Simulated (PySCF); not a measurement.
# C6H18Si2: geometry, NMR shifts

Wanted: the NMR shifts of C6H18Si2 (`C[Si](C)(C)[Si](C)(C)C`), by calculation.

The runs use PySCF 2.14.0, with density-fitted response routines of our own; the level of theory stands in each step. All values are computed, except where a source is named. Atoms are numbered from 0 throughout.

### 1 Starting geometry

26 atoms, charge 0, multiplicity 1; geometry from: GFN2-xTB.

Bonds of the start (Å): C0–Si1 1.91, Si1–C2 1.92, Si1–C3 1.91, Si1–Si4 2.35, Si4–C5 1.92, Si4–C6 1.91, Si4–C7 1.91, C0–H8 1.09, C0–H9 1.09, C0–H10 1.09, C2–H11 1.09, C2–H12 1.09, C2–H13 1.09, C3–H14 1.09, C3–H15 1.09, C3–H16 1.09, C5–H17 1.09, C5–H18 1.09, C5–H19 1.09, C6–H20 1.09, C6–H21 1.09, C6–H22 1.09, C7–H23 1.09, C7–H24 1.09, C7–H25 1.09.

### 2 Optimising the geometry at PBE0-D3(BJ)/def2-SVP

Job settings and geometry (Å):

```
{"job": {"xc": "PBE0", "basis": "def2-SVP", "d3": "d3bj", "grid": 1, "kind": "geom"}, "charge": 0, "multiplicity": 1}
C      1.919551     1.716463    -0.334707
Si     1.160677    -0.033572    -0.166101
C      2.078192    -0.905537     1.270942
C      1.584123    -0.992450    -1.767651
Si    -1.161560     0.041107     0.178395
C     -1.991525    -1.635107    -0.233413
C     -2.003557     1.360742    -0.924397
C     -1.591684     0.461951     1.995855
H      1.768558     2.297216     0.570552
H      1.466215     2.265501    -1.154553
H      2.989116     1.676354    -0.522053
H      1.702978    -1.913057     1.424817
H      3.144707    -0.981745     1.077158
H      1.953460    -0.365259     2.204692
H      1.222250    -2.015214    -1.722106
H      1.128369    -0.524698    -2.635172
H      2.655499    -1.032200    -1.943084
H     -1.574612    -2.439976     0.364668
H     -3.062080    -1.613124    -0.048513
H     -1.846870    -1.897013    -1.277332
H     -3.076200     1.400558    -0.755779
H     -1.847715     1.149313    -1.978188
H     -1.605931     2.351928    -0.728525
H     -1.189196     1.430318     2.278212
H     -2.665152     0.494485     2.160592
H     -1.178657    -0.274372     2.678964
```

**Question.** This job is followed by: GIAO PBE0/cc-pVDZ NMR shielding, non-relativistic, gas phase; GIAO PBE0/pcSseg-0 NMR shielding, non-relativistic, gas phase. What will the session give for the following? point group; rotational constants (main isotopes); ¹³C shifts against TMS (PBE0/cc-pVDZ, means over atoms taken as alike); ¹H shifts against TMS (PBE0/cc-pVDZ, means over atoms taken as alike); ²⁹Si shifts against TMS (PBE0/cc-pVDZ, means over atoms taken as alike); range of the shift of Si1.

As calculated:

| quantity | value |
| --- | --- |
| point group | D3d |
| rotational constants (main isotopes) | 1.57, 0.91, 0.91 GHz |
| ¹³C shifts against TMS (PBE0/cc-pVDZ, means over atoms taken as alike) | -1.6 ppm |
| ¹H shifts against TMS (PBE0/cc-pVDZ, means over atoms taken as alike) | 0.07 ppm |
| ²⁹Si shifts against TMS (PBE0/cc-pVDZ, means over atoms taken as alike) | -13.7 ppm |
| measured, and computed on the same scale | Si1 δ -19.8, -13.7 ppm |
| range of the shift of Si1 | -30.2 to -13.7 ppm |

In words: The optimisation took 9 steps and gained 0.154 eV; among the close pairs (by a distance rule), Si4–C5 changed most, from 1.915 to 1.891 Å. No frequency check was run at this level, so the end point may be a saddle. At PBE0/cc-pVDZ: The widest tensor belongs to Si1, Si4: span 23 ppm, with a paramagnetic part of -457 ppm. The one measured ²⁹Si shift is missed by +6.1 ppm (computed less measured, unscaled). Vibration, temperature and solvent are missing from the calculation, and it holds one conformer, so part of the miss against the measured shifts is not the functional's. In ppm, Si1 (with its like atoms) moves most: its shift spreads over 16.5 ppm, from -30.2 (PBE0/pcSseg-0) to -13.7 (PBE0/cc-pVDZ).

**Sources of the measured values.**

U. Herzog, Habilitationsschrift, TU Bergakademie Freiberg, 2002/2003 reports, for a solution: ²⁹Si shift of Si1, Si4 against TMS -19.8 ppm.

Wall time of the runs with 26 atoms in the input: PBE0/pcSseg-0 NMR shielding, 32 s; PBE0/cc-pVDZ NMR shielding, 83 s; PBE0-D3(BJ)/def2-SVP geometry optimisation, 7.5 min. They ran on one thread (processor not recorded). Each time covers all that its run computed.
